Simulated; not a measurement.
# TiAu: a listed cell, distorted in several ways

How do energy, forces, pressure and gap of TiAu change under further strains and shifts, distortions that keep the symmetry, other functionals? Each case is one self-consistent run.

Method: DFT PBE, scalar-relativistic, plane waves, PAW.

1 further run of the same task is left out (set aside as unsound or not needed).

### Step 1. The starting structure

It takes space group Pm-3m (No. 221, cubic). The conventional cell has a = 3.254 Å, b = 3.254 Å, c = 3.254 Å, α = 90.00°, β = 90.00°, γ = 90.00°. Ti (site symmetry m-3m) is surrounded by 8 Au at 2.82 Å. Au (site symmetry m-3m) is surrounded by 8 Ti at 2.82 Å.

Structure file:

```
Ti Au
1.0
     3.25400    0.00000    0.00000
     0.00000    3.25400    0.00000
     0.00000    0.00000    3.25400
Ti Au
1 1
Cartesian
  1.6270 1.6270 1.6270
  0.0000 0.0000 0.0000
```

The structure comes from the Crystallography Open Database.

### Step 2. Another functional, on a distorted cell: r2SCAN

What differs from the listed cell: strain xx, yy, zz, yz, xz, xy = -1.8, -1.8, -1.8, +0.0, +0.0, +0.0 %.

input.yaml reads:

```yaml
crystal:
  lattice:
    - [3.19643674, 0.0, 0.0]
    - [0.0, 3.19643674, 0.0]
    - [0.0, 0.0, 3.19643674]
  atoms:
    - { symbol: Ti, position: [0.5, 0.5, 0.5] }
    - { symbol: Au, position: [0.0, 0.0, 0.0] }
basis:
  ecutwfc: 500
kpoints:
  mp_grid: { grid: [14, 14, 14] }
hamiltonian:
  xc: r2scan
scf:
  occupations: { method: gaussian, width: 0.1 }
output:
  forces: true
  stress: true
  eigenvalues: true
  populations: true
```

The run is started by

```bash
dft run input.yaml --threads 1 --pin off --max-ram 1331MiB --backend cpu --events-out ev --progress --plain --runs-dir out
```

The program printed:

```text
Warning: RAYON_NUM_THREADS=1 ignored (pool sized by the plan → 1); use --threads N
Engine: dft, x86_64-unknown-linux-gnu
Pseudopotentials: kind: paw
Pseudopotential: Ti, paw, valence charge 12, recommended cutoff 500 eV (meta_gga), Ti.paw
Pseudopotential: Au, paw, valence charge 19, recommended cutoff 500 eV (meta_gga), Au.paw
Functional definition: r2SCAN
  parameter k0 = 0.174
  parameter k1 = 0.065
  parameter a1 = 4.9479
  exchange = r2scan_x(k0 = k0, k1 = k1, a1 = a1)
  correlation = r2scan_c
Crystal: 2 atoms, lattice volume = 32.659 Å³
Basis set: ecut = 500 eV, 799 PW (Γ), exchange–correlation on 96×96×96 points (64 copies of the dense FFT grid, shifted against one another)
Bands: 20, of which v1, the nominal top of the filled ones, is band 16 counted from 1 (15 counted from 0)
Symmetry: 48 space group operations
Space group: Pm-3m (ITA 221), of the structure as read, at distance tolerance 3.2e-5 Å
k-points: 120 of 2744
Non-local potential: Ti, projectors of the file, l = 0: 3, l = 1: 2, l = 2: 3, l = 3: 1
Non-local potential: Au, projectors of the file, l = 0: 3, l = 1: 2, l = 2: 2, l = 3: 1
PAW form: soft (Blöchl's): semilocal exchange-correlation on the pseudo side does not see the compensation charge
PAW frozen core: Ti, regenerated for the run's functional (the file was generated under x = pbe(κ = 0.804, μ = 0.2195149727645171), c = pbe(β = 0.06672455060314922))
PAW frozen core: Au, regenerated for the run's functional (the file was generated under x = pbe(κ = 0.804, μ = 0.2195149727645171), c = pbe(β = 0.06672455060314922))
PAW one-centre angular grid: Ti, 590 points (default); XC on 160 Gauss nodes
PAW one-centre angular grid: Au, 590 points (default); XC on 160 Gauss nodes
Initial density: superposition of atomic densities (neutral atoms: chi_scale 0, normalization atom), corrected by the library's trained network
Initial wavefunctions: pseudopotential atomic-orbital guess
Functional: x = r2scan, c = r2scan; τ floored in thin density (d = 2e-4 eV/Å³)
SCF iter   1: F=—  HF=-15668.505035 eV  |F-HF|=—  |Δ(HF+E_count)|=         —  Δρ=2.32e-2  dr2=2.75e-1  dr2_τ=3.57e-2  ethr=1.77e-3  ⟨swp⟩=4.2  Hψ=9066  notcnv=0
preconditioner: auto → none  [metal: Δε(μ)=0.003 eV  Ē_g=6.932 eV  σ=0.100 eV  W_gap=0.01  n_scr=6 (ndim 8)  ℏωp=25.2 eV  f_vac=0.000  D(μ)=3.31/eV (n_scr^D=32)  sad-step TF]
SCF iter   2: F=—  HF=-15668.489810 eV  |F-HF|=—  |Δ(HF+E_count)|=   1.52e-2  Δρ=4.82e-3  dr2=4.68e-3  dr2_τ=6.89e-3  ethr=8.88e-4  ⟨swp⟩=2.0  Hψ=3854  notcnv=0
SCF iter   3: F=—  HF=-15668.493749 eV  |F-HF|=—  |Δ(HF+E_count)|=   3.94e-3  Δρ=3.34e-3  dr2=2.15e-3  dr2_τ=4.28e-4  ethr=1.51e-5  ⟨swp⟩=2.0  Hψ=3974  notcnv=0
SCF iter   4: F=—  HF=-15668.494925 eV  |F-HF|=—  |Δ(HF+E_count)|=   1.18e-3  Δρ=1.10e-3  dr2=2.34e-4  dr2_τ=3.97e-5  ethr=6.93e-6  ⟨swp⟩=2.0  Hψ=4745  notcnv=0
SCF iter   5: F=—  HF=-15668.494969 eV  |F-HF|=—  |Δ(HF+E_count)|=   4.39e-5  Δρ=4.60e-4  dr2=2.26e-5  dr2_τ=2.58e-6  ethr=7.55e-7  ⟨swp⟩=2.1  Hψ=3718  notcnv=0
SCF iter   6: F=—  HF=-15668.494993 eV  |F-HF|=—  |Δ(HF+E_count)|=   2.38e-5  Δρ=1.13e-4  dr2=1.49e-6  dr2_τ=6.95e-8  ethr=7.29e-8  ⟨swp⟩=2.1  Hψ=3746  notcnv=0
SCF iter   7: F=-15668.494995 eV  HF=-15668.494995 eV  |F-HF|=3.43e-8  |Δ(HF+E_count)|=   1.88e-6  Δρ=1.04e-5  dr2=4.67e-8  dr2_τ=1.06e-8  ethr=3.23e-10  ⟨swp⟩=3.1  Hψ=10287  notcnv=0
SCF 1 converged in 7 iterations: F = -15668.494995 eV  dr2 = 4.67e-8
SCF converged after 7 iterations
Free energy (F): -15668.494995 eV
Harris-Foulkes:  -15668.494995 eV  (|F-HF|=3.43e-8)
Internal energy: -15668.477902 eV  (E = F + TS)
E sigma→0 (E₀):  -15668.486448 eV
Entropy (-TS):   -0.017093 eV (-8.547 meV/atom)
Fermi energy:    18.528944 eV
--- Per-component energies (eV) ---
  E_band       = -399.942269
  E_kinetic    = 878.376949
  E_local      = -2558.823389  (includes V_loc(G=0)·N_el)
  E_nonlocal   = 79.056472
  E_hartree    = 1083.178575
  E_xc         = -313.226860
  E_vxc        = -443.635226  (∫ρ·V_xc dr)
  E_paw        = -10785.533803  (= ΣΔE_a)
  E_vpaw       = -552.082181  (= ΣTr[D̂ρ^β])
  E_aug_tail   = 0.000824  (compensation charges beyond the density's cutoff)
  E_vtau       = 30.812159  (kinetic-family band-sum trace: ∫τ·v_τ [+ j·A + Jᵃ·Aᵃ] dr)
  E_ewald      = -4051.076889
  E_core_change = -0.429781  (= ΣΔE_core)
  E_smearing   = -0.017093  (= −TS)
  E_closure    = 0.000000  (closes the sum)
  Σ components = -15668.494995   (vs F -15668.494995, Δ=0.00e0)
--- Forces (eV/Å), atoms counted from 1 ---
  atom   1  Ti     0.00000000    -0.00000000    -0.00000000
  atom   2  Au    -0.00000000     0.00000000     0.00000000
  max |Σ_I F_I| component: 5.64e-29 eV/Å
--- Stress (GPa, compression-positive) ---
        7.276752       0.000000       0.000000
        0.000000       7.276752       0.000000
        0.000000       0.000000       7.276752
  P = ⅓ Tr σ = 7.2768 GPa (72.768 kbar)
--- Band table (eV; the first three rows and the last of 120) ---
  k-point 0: bands = ["-90.1642", "-41.3626", "-40.9639", "-40.9639", "-40.9639", "-16.4771", "-16.4771", "-16.4771", "8.9789", "11.5212", "11.5212", "13.7067", "13.7067", "13.7067", "18.8529", "18.8529", "20.7214", "20.7214", "20.7214", "25.7539"]
  k-point 1: bands = ["-90.1642", "-41.3643", "-40.9637", "-40.9637", "-40.9633", "-16.4854", "-16.4767", "-16.4767", "9.0774", "11.5504", "11.5805", "13.6831", "13.6831", "13.7214", "18.7963", "18.8667", "20.5698", "20.5698", "20.6928", "25.2654"]
  k-point 2: bands = ["-90.1641", "-41.3689", "-40.9633", "-40.9633", "-40.9618", "-16.5085", "-16.4756", "-16.4756", "9.3639", "11.6345", "11.7558", "13.6177", "13.6177", "13.7631", "18.6360", "18.8817", "20.2033", "20.2033", "20.6126", "24.1425"]
  k-point 119: bands = ["-90.1616", "-41.3226", "-40.9947", "-40.9947", "-40.9947", "-16.6041", "-16.6041", "-16.6041", "12.1771", "12.1771", "12.1771", "14.8958", "14.8958", "16.3588", "16.3588", "16.3588", "20.9778", "20.9778", "21.2294", "26.5796"]
--- Löwdin populations: 2 sites ---
  site symbol       q [e]
     0     Ti     11.8338
     1     Au     18.7197
  spilling = 0.014405 (of n_electrons = 31.000000)
```

Run time: 5.4 s. Hardware: 1 thread of an x86-64 CPU, shared host; peak memory 0.49 GiB.

By site:

```tsv
atom	Löwdin electrons
Ti1	11.83
Au2	18.72
```

The Löwdin counts miss 0.45 of the 31 electrons, which the atomic orbitals do not span, so they are no charges.

### Step 3. Variant: chi_scale 0.0

Edit input.yaml of step 2 so:

```diff
@@ -16,6 +16,6 @@
   occupations: { method: gaussian, width: 0.1 }
+  initial_density: { chi_scale: 0.0 }
 output:
   forces: true
+  eigenvalues: true
   stress: true
-  eigenvalues: true
-  populations: true
```

The run is started by

```bash
dft run input.yaml --threads 1 --pin off --max-ram 1331MiB --backend cpu --events-out ev --progress --plain --runs-dir out
```

The program printed:

```text
Warning: RAYON_NUM_THREADS=1 ignored (pool sized by the plan → 1); use --threads N
[... 10 set-up lines as earlier in the session ...]
Crystal: 2 atoms, lattice volume = 32.659 Å³
Basis set: ecut = 500 eV, 799 PW (Γ), exchange–correlation on 96×96×96 points (64 copies of the dense FFT grid, shifted against one another)
Bands: 20, of which v1, the nominal top of the filled ones, is band 16 counted from 1 (15 counted from 0)
[... 2 set-up lines as earlier in the session ...]
k-points: 120 of 2744
[... 7 set-up lines as earlier in the session ...]
Initial density: superposition of atomic densities (chi_scale 0, normalization cell)
[... 2 set-up lines as earlier in the session ...]
SCF iter   1: F=—  HF=-15669.356074 eV  |F-HF|=—  |Δ(HF+E_count)|=         —  Δρ=9.58e-2  dr2=3.85e0  dr2_τ=1.22e-1  ethr=3.10e-3  ⟨swp⟩=4.3  Hψ=9013  notcnv=0
preconditioner: auto → none  [metal: Δε(μ)=0.003 eV  Ē_g=6.108 eV  σ=0.100 eV  W_gap=0.01  n_scr=6 (ndim 8)  ℏωp=25.2 eV  f_vac=0.000  D(μ)=3.76/eV (n_scr^D=56)  sad-step TF]
SCF iter   2: F=—  HF=-15668.478830 eV  |F-HF|=—  |Δ(HF+E_count)|=   8.77e-1  Δρ=3.46e-2  dr2=3.64e-1  dr2_τ=1.05e-1  ethr=3.10e-3  ⟨swp⟩=2.0  Hψ=4810  notcnv=0
SCF iter   3: F=—  HF=-15668.547093 eV  |F-HF|=—  |Δ(HF+E_count)|=   6.83e-2  Δρ=2.65e-2  dr2=3.47e-1  dr2_τ=2.09e-2  ethr=1.18e-3  ⟨swp⟩=2.1  Hψ=5000  notcnv=0
SCF iter   4: F=—  HF=-15668.490290 eV  |F-HF|=—  |Δ(HF+E_count)|=   5.68e-2  Δρ=9.58e-3  dr2=2.50e-2  dr2_τ=2.20e-3  ethr=1.12e-3  ⟨swp⟩=2.4  Hψ=3678  notcnv=0
SCF iter   5: F=—  HF=-15668.495315 eV  |F-HF|=—  |Δ(HF+E_count)|=   5.02e-3  Δρ=2.51e-3  dr2=2.68e-3  dr2_τ=1.83e-4  ethr=8.08e-5  ⟨swp⟩=2.0  Hψ=5464  notcnv=0
SCF iter   6: F=—  HF=-15668.494991 eV  |F-HF|=—  |Δ(HF+E_count)|=   3.24e-4  Δρ=3.90e-4  dr2=6.56e-5  dr2_τ=2.42e-6  ethr=8.63e-6  ⟨swp⟩=2.2  Hψ=3288  notcnv=0
SCF iter   7: F=—  HF=-15668.494995 eV  |F-HF|=—  |Δ(HF+E_count)|=   4.07e-6  Δρ=1.01e-4  dr2=3.61e-6  dr2_τ=2.50e-7  ethr=2.12e-7  ⟨swp⟩=2.1  Hψ=3382  notcnv=0
SCF iter   8: F=-15668.494995 eV  HF=-15668.494995 eV  |F-HF|=2.85e-8  |Δ(HF+E_count)|=   3.63e-7  Δρ=1.98e-5  dr2=9.74e-8  dr2_τ=5.67e-9  ethr=3.23e-10  ⟨swp⟩=3.9  Hψ=9519  notcnv=0
SCF 1 converged in 8 iterations: F = -15668.494995 eV  dr2 = 9.74e-8
SCF converged after 8 iterations
Free energy (F): -15668.494995 eV
Harris-Foulkes:  -15668.494995 eV  (|F-HF|=2.85e-8)
Internal energy: -15668.477904 eV  (E = F + TS)
E sigma→0 (E₀):  -15668.486449 eV
Entropy (-TS):   -0.017091 eV (-8.546 meV/atom)
Fermi energy:    18.528718 eV
--- Per-component energies (eV) ---
  E_band       = -399.947651
  E_kinetic    = 878.378644
  E_local      = -2558.831962  (includes V_loc(G=0)·N_el)
  E_nonlocal   = 79.058777
  E_hartree    = 1083.184526
  E_xc         = -313.226515
  E_vxc        = -443.634762  (∫ρ·V_xc dr)
  E_paw        = -10785.535529  (= ΣΔE_a)
  E_vpaw       = -552.083823  (= ΣTr[D̂ρ^β])
  E_aug_tail   = 0.000824  (compensation charges beyond the density's cutoff)
  E_vtau       = 30.812165  (kinetic-family band-sum trace: ∫τ·v_τ [+ j·A + Jᵃ·Aᵃ] dr)
  E_ewald      = -4051.076889
  E_core_change = -0.429781  (= ΣΔE_core)
  E_smearing   = -0.017091  (= −TS)
  E_closure    = 0.000000  (closes the sum)
  Σ components = -15668.494995   (vs F -15668.494995, Δ=0.00e0)
--- Forces (eV/Å), atoms counted from 1 ---
  atom   1  Ti     0.00000000    -0.00000000    -0.00000000
  atom   2  Au    -0.00000000     0.00000000    -0.00000000
  max |Σ_I F_I| component: 4.94e-29 eV/Å
--- Stress (GPa, compression-positive) ---
        7.276722      -0.000000       0.000000
       -0.000000       7.276722       0.000000
        0.000000       0.000000       7.276722
  P = ⅓ Tr σ = 7.2767 GPa (72.767 kbar)
--- Band table (eV; the first three rows and the last of 120) ---
  k-point 0: bands = ["-90.1644", "-41.3630", "-40.9640", "-40.9640", "-40.9640", "-16.4774", "-16.4774", "-16.4774", "8.9788", "11.5211", "11.5211", "13.7066", "13.7066", "13.7066", "18.8526", "18.8526", "20.7212", "20.7212", "20.7212", "25.7540"]
  k-point 1: bands = ["-90.1643", "-41.3646", "-40.9639", "-40.9639", "-40.9635", "-16.4857", "-16.4770", "-16.4770", "9.0773", "11.5503", "11.5803", "13.6830", "13.6830", "13.7213", "18.7960", "18.8664", "20.5696", "20.5696", "20.6927", "25.2655"]
  k-point 2: bands = ["-90.1642", "-41.3692", "-40.9634", "-40.9634", "-40.9620", "-16.5088", "-16.4759", "-16.4759", "9.3638", "11.6344", "11.7557", "13.6176", "13.6176", "13.7630", "18.6356", "18.8814", "20.2032", "20.2032", "20.6125", "24.1425"]
  k-point 119: bands = ["-90.1618", "-41.3230", "-40.9949", "-40.9949", "-40.9949", "-16.6044", "-16.6044", "-16.6044", "12.1770", "12.1770", "12.1770", "14.8957", "14.8957", "16.3588", "16.3588", "16.3588", "20.9774", "20.9774", "21.2293", "26.5795"]
```

Wall time 5.2 s (1 thread of an x86-64 CPU, shared host); peak memory 0.45 GiB.

```tsv
run	ending	energy change	pressure (GPa)	gap (eV)	force (eV/Å)	cycles	time
step 2	converged	0	7.3	0.00	0.00	7	5.4 s
variant	converged	0.0 meV/atom	7.3	0.00	0.00	8	5.2 s
```

The changed start doesn't alter the result here (within 0.5 meV/atom). Cost: 8 SCF cycles against 7.

### Step 4. Another functional, on a distorted cell: LDA

Against the listed cell: strain xx, yy, zz, yz, xz, xy = +3.1, +3.1, +3.1, +0.0, +0.0, +0.0 %.

input.yaml reads:

```yaml
crystal:
  lattice:
    - [3.35510178, 0.0, 0.0]
    - [0.0, 3.35510178, 0.0]
    - [0.0, 0.0, 3.35510178]
  atoms:
    - { symbol: Ti, position: [0.5, 0.5, 0.5] }
    - { symbol: Au, position: [0.0, 0.0, 0.0] }
basis:
  ecutwfc: 420
kpoints:
  mp_grid: { grid: [14, 14, 14] }
hamiltonian:
  xc: lda
scf:
  occupations: { method: gaussian, width: 0.1 }
output:
  forces: true
  stress: true
  eigenvalues: true
```

The run is started by

```bash
dft run input.yaml --threads 1 --pin off --max-ram 1331MiB --backend cpu --events-out ev --progress --plain --runs-dir out
```

The program printed:

```text
Warning: RAYON_NUM_THREADS=1 ignored (pool sized by the plan → 1); use --threads N
[... 2 set-up lines as earlier in the session ...]
Pseudopotential: Ti, paw, valence charge 12, recommended cutoff 420 eV (normal), Ti.paw
Pseudopotential: Au, paw, valence charge 19, recommended cutoff 420 eV (normal), Au.paw
Functional definition: SPW92
  exchange = slater_x
  correlation = pw_c
Crystal: 2 atoms, lattice volume = 37.767 Å³
Basis set: ecut = 420 eV, 739 PW (Γ)
Bands: 20, of which v1, the nominal top of the filled ones, is band 16 counted from 1 (15 counted from 0)
[... 1 set-up line as earlier in the session ...]
Space group: Pm-3m (ITA 221), of the structure as read, at distance tolerance 3.4e-5 Å
k-points: 120 of 2744
[... 3 set-up lines as earlier in the session ...]
PAW frozen core: Ti, regenerated for the run's functional, and the local potential with it (the file was generated under x = pbe(κ = 0.804, μ = 0.2195149727645171), c = pbe(β = 0.06672455060314922))
PAW frozen core: Au, regenerated for the run's functional, and the local potential with it (the file was generated under x = pbe(κ = 0.804, μ = 0.2195149727645171), c = pbe(β = 0.06672455060314922))
PAW one-centre angular grid: Ti, 590 points (default); XC on 64 Gauss nodes
PAW one-centre angular grid: Au, 590 points (default); XC on 64 Gauss nodes
[... 2 set-up lines as earlier in the session ...]
Functional: x = slater, c = lda
SCF iter   1: F=—  HF=-15315.619805 eV  |F-HF|=—  |Δ(HF+E_count)|=         —  Δρ=7.30e-3  dr2=8.11e-3  ethr=1.77e-3  ⟨swp⟩=4.1  Hψ=8942  notcnv=0
preconditioner: auto → none  [metal: Δε(μ)=0.002 eV  Ē_g=5.374 eV  σ=0.100 eV  W_gap=0.01  n_scr=6 (ndim 8)  ℏωp=23.4 eV  f_vac=0.000  D(μ)=4.23/eV (n_scr^D=56)  sad-step TF]
SCF iter   2: F=—  HF=-15315.619360 eV  |F-HF|=—  |Δ(HF+E_count)|=   4.45e-4  Δρ=3.88e-3  dr2=2.20e-3  ethr=2.62e-5  ⟨swp⟩=1.6  Hψ=3669  notcnv=0
SCF iter   3: F=—  HF=-15315.619054 eV  |F-HF|=—  |Δ(HF+E_count)|=   3.06e-4  Δρ=2.23e-4  dr2=1.12e-5  ethr=7.09e-6  ⟨swp⟩=2.2  Hψ=3384  notcnv=0
SCF iter   4: F=—  HF=-15315.619054 eV  |F-HF|=—  |Δ(HF+E_count)|=   3.96e-8  Δρ=4.71e-5  dr2=8.03e-7  ethr=3.60e-8  ⟨swp⟩=2.1  Hψ=4199  notcnv=0
iter 5 did not close the SCF: its close was put off for the readings that it lacked (scf_convergence_deferred on its scf_iter line)
SCF iter   5: F=-15315.619054 eV  HF=-15315.619054 eV  |F-HF|=8.97e-8  |Δ(HF+E_count)|=   1.49e-7  Δρ=1.55e-5  dr2=9.52e-8  ethr=2.59e-9  ⟨swp⟩=2.9  Hψ=4396  notcnv=0
SCF iter   6: F=-15315.619054 eV  HF=-15315.619054 eV  |F-HF|=4.29e-10  |Δ(HF+E_count)|=   2.36e-8  Δρ=1.68e-6  dr2=4.55e-10  ethr=3.07e-10  ⟨swp⟩=2.5  Hψ=8018  notcnv=0
SCF 1 converged in 6 iterations: F = -15315.619054 eV  dr2 = 4.55e-10
SCF converged after 6 iterations
Free energy (F): -15315.619054 eV
Harris-Foulkes:  -15315.619054 eV  (|F-HF|=4.29e-10)
Internal energy: -15315.597867 eV  (E = F + TS)
E sigma→0 (E₀):  -15315.608461 eV
Entropy (-TS):   -0.021187 eV (-10.593 meV/atom)
Fermi energy:    15.106146 eV
--- Per-component energies (eV) ---
  E_band       = -460.810786
  E_kinetic    = 870.897487
  E_local      = -2860.474935  (includes V_loc(G=0)·N_el)
  E_nonlocal   = 90.321493
  E_hartree    = 1184.534777
  E_xc         = -322.094163
  E_vxc        = -394.971318  (∫ρ·V_xc dr)
  E_paw        = -10420.133882  (= ΣΔE_a)
  E_vpaw       = -535.655041  (= ΣTr[D̂ρ^β])
  E_aug_tail   = 0.001401  (compensation charges beyond the density's cutoff)
  E_ewald      = -3859.498714
  E_core_change = 0.848668  (= ΣΔE_core)
  E_smearing   = -0.021187  (= −TS)
  E_closure    = -0.000000  (closes the sum)
  Σ components = -15315.619054   (vs F -15315.619054, Δ=0.00e0)
--- Forces (eV/Å), atoms counted from 1 ---
  atom   1  Ti     0.00000000     0.00000000     0.00000000
  atom   2  Au    -0.00000000    -0.00000000    -0.00000000
  max |Σ_I F_I| component: 4.08e-30 eV/Å
--- Stress (GPa, compression-positive) ---
      -18.337245       0.000000       0.000000
       -0.000000     -18.337245      -0.000000
        0.000000      -0.000000     -18.337245
  P = ⅓ Tr σ = -18.3372 GPa (-183.372 kbar)
--- Band table (eV; the first three rows and the last of 120) ---
  k-point 0: bands = ["-90.9562", "-42.2258", "-42.2258", "-42.2258", "-41.9310", "-18.4119", "-18.4119", "-18.4119", "7.0360", "9.4978", "9.4978", "11.0555", "11.0555", "11.0555", "15.3166", "15.3166", "16.7746", "16.7746", "16.7746", "21.4232"]
  k-point 1: bands = ["-90.9562", "-42.2276", "-42.2257", "-42.2257", "-41.9297", "-18.4165", "-18.4116", "-18.4116", "7.1183", "9.5202", "9.5422", "11.0379", "11.0379", "11.0669", "15.2785", "15.3269", "16.6669", "16.6669", "16.7543", "20.9324"]
  k-point 2: bands = ["-90.9561", "-42.2324", "-42.2256", "-42.2256", "-41.9261", "-18.4294", "-18.4109", "-18.4109", "7.3593", "9.5845", "9.6726", "10.9891", "10.9891", "11.0990", "15.1699", "15.3360", "16.4001", "16.4001", "16.6970", "19.8581"]
  k-point 119: bands = ["-90.9553", "-42.2400", "-42.2400", "-42.2400", "-41.9104", "-18.4843", "-18.4843", "-18.4843", "9.8830", "9.8830", "9.8830", "11.9790", "11.9790", "13.4638", "13.4638", "13.4638", "16.9446", "17.0030", "17.0030", "22.0663"]
```

Wall time 2.2 s (1 thread of an x86-64 CPU, shared host); peak memory 0.41 GiB.

(Continued in part 2 of 2.)
